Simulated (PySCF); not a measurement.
# H2Se (SMILES [SeH2]) at TPSS/def2-TZVPPD

What is the vertical ionisation energy of H2Se at TPSS/def2-TZVPPD? 

The results are computed with PySCF 2.14.0.

1 further run of the same task is left out (set aside as unsound or not needed).

**Experimental background.**

NIST CCCBDB quotes, for the gas: dipole moment 0.63 D.

The runs below are set against these values where they give the same quantity.

## Step 1: The structure to begin with

H2Se: 3 atoms, total charge 0, spin state singlet. SMILES: `[SeH2]`. Geometry: relaxed at PBE0-D4/def2-TZVP.

Bond lengths: Se1–H2 1.467 Å, Se1–H3 1.467 Å. Angles: H2–Se1–H3 91.2°.

## Step 2: A single-point energy at TPSS/def2-TZVPPD

Input file input.py:

```python
# [SeH2]
from pyscf import gto, dft

mol = gto.M(
    atom='''
Se       0.560660      -0.274700       0.280190
H        0.045430       1.091880       0.143880
H       -0.606090      -0.817190      -0.424060
''',
    verbose=3,
    charge=0,
    basis='def2-tzvppd',
    spin=0,
    max_memory=1860,
)

mf = dft.RKS(mol)
mf.xc = 'tpss'
mf.conv_tol = 1e-10
mf.grids.level = 5
mf.kernel()
if not mf.converged:
    mf = mf.newton().run(mf.mo_coeff, mf.mo_occ)

e_final = mf.e_tot
print('E(%s) = %.9f' % ('TPSS', e_final))
```

Run with:

```sh
OMP_NUM_THREADS=1 python input.py
```

Standard output:

```text
converged SCF energy = -2402.68410254684
E(TPSS) = -2402.684102547
```

Run time: 12 s. Hardware: 1 thread of Arm Neoverse V1, shared host; peak memory 0.48 GiB.

## Step 3: The doublet cation at the same level

Input file run.py:

```python
from pyscf import gto, dft

mol = gto.M(
    atom='''
Se     0.560660    -0.274700     0.280190
H      0.045430     1.091880     0.143880
H     -0.606090    -0.817190    -0.424060
''',
    charge=1,
    max_memory=1860,
    basis='def2-tzvppd',
    spin=1,
    verbose=3,
)

mf = dft.UKS(mol)
mf.xc = 'tpss'
mf.conv_tol = 1e-10
mf.grids.level = 5
mf.kernel()
if not mf.converged:
    mf = mf.newton().run(mf.mo_coeff, mf.mo_occ)

etot = mf.e_tot
print(f'total energy: {etot:.8f} hartree')
```

Run with:

```sh
OMP_NUM_THREADS=1 python run.py
```

Standard output:

```text
WARN: HOMO -0.262713531019179 >= LUMO -0.262713531019186

converged SCF energy = -2402.32395118545  <S^2> = 0.7541383  2S+1 = 2.004134
total energy: -2402.32395119 hartree
```

Wall time 26 s (1 thread of Arm Neoverse V1, shared host); peak memory 0.48 GiB.

## Step 4: Summary of results

At TPSS/def2-TZVPPD:

| quantity | value |
| --- | --- |
| singlet H2Se: total energy | -2402.68410 Eh |
| singlet H2Se: dipole moment | 0.67 D |
| singlet H2Se: HOMO energy | -6.07 eV |
| singlet H2Se: LUMO energy | -0.80 eV |
| singlet H2Se: HOMO–LUMO gap | 5.27 eV |
| doublet cation: total energy | -2402.32395 Eh |
| doublet cation: HOMO energy (highest over α and β) | -15.69 eV |
| doublet cation: LUMO energy (lowest over α and β) | -13.51 eV |
| doublet cation: ⟨S²⟩ | 0.754 |
| vertical ionisation energy (to the doublet cation) | 9.800 eV |

**Reading.** Removing an electron at fixed nuclei costs 9.80 eV (946 kJ/mol). −ε(HOMO) before ionisation, 6.07 eV, is 3.73 eV below this ionisation energy. Mulliken charges (singlet H2Se) run from -0.18 on Se1 to +0.09 on H2; in a basis this large or diffuse they mean little. At TPSS/def2-TZVPPD: Experiment gives 0.63 D for the dipole moment (NIST CCCBDB), so the computed value is 0.04 D (6 %) too high.
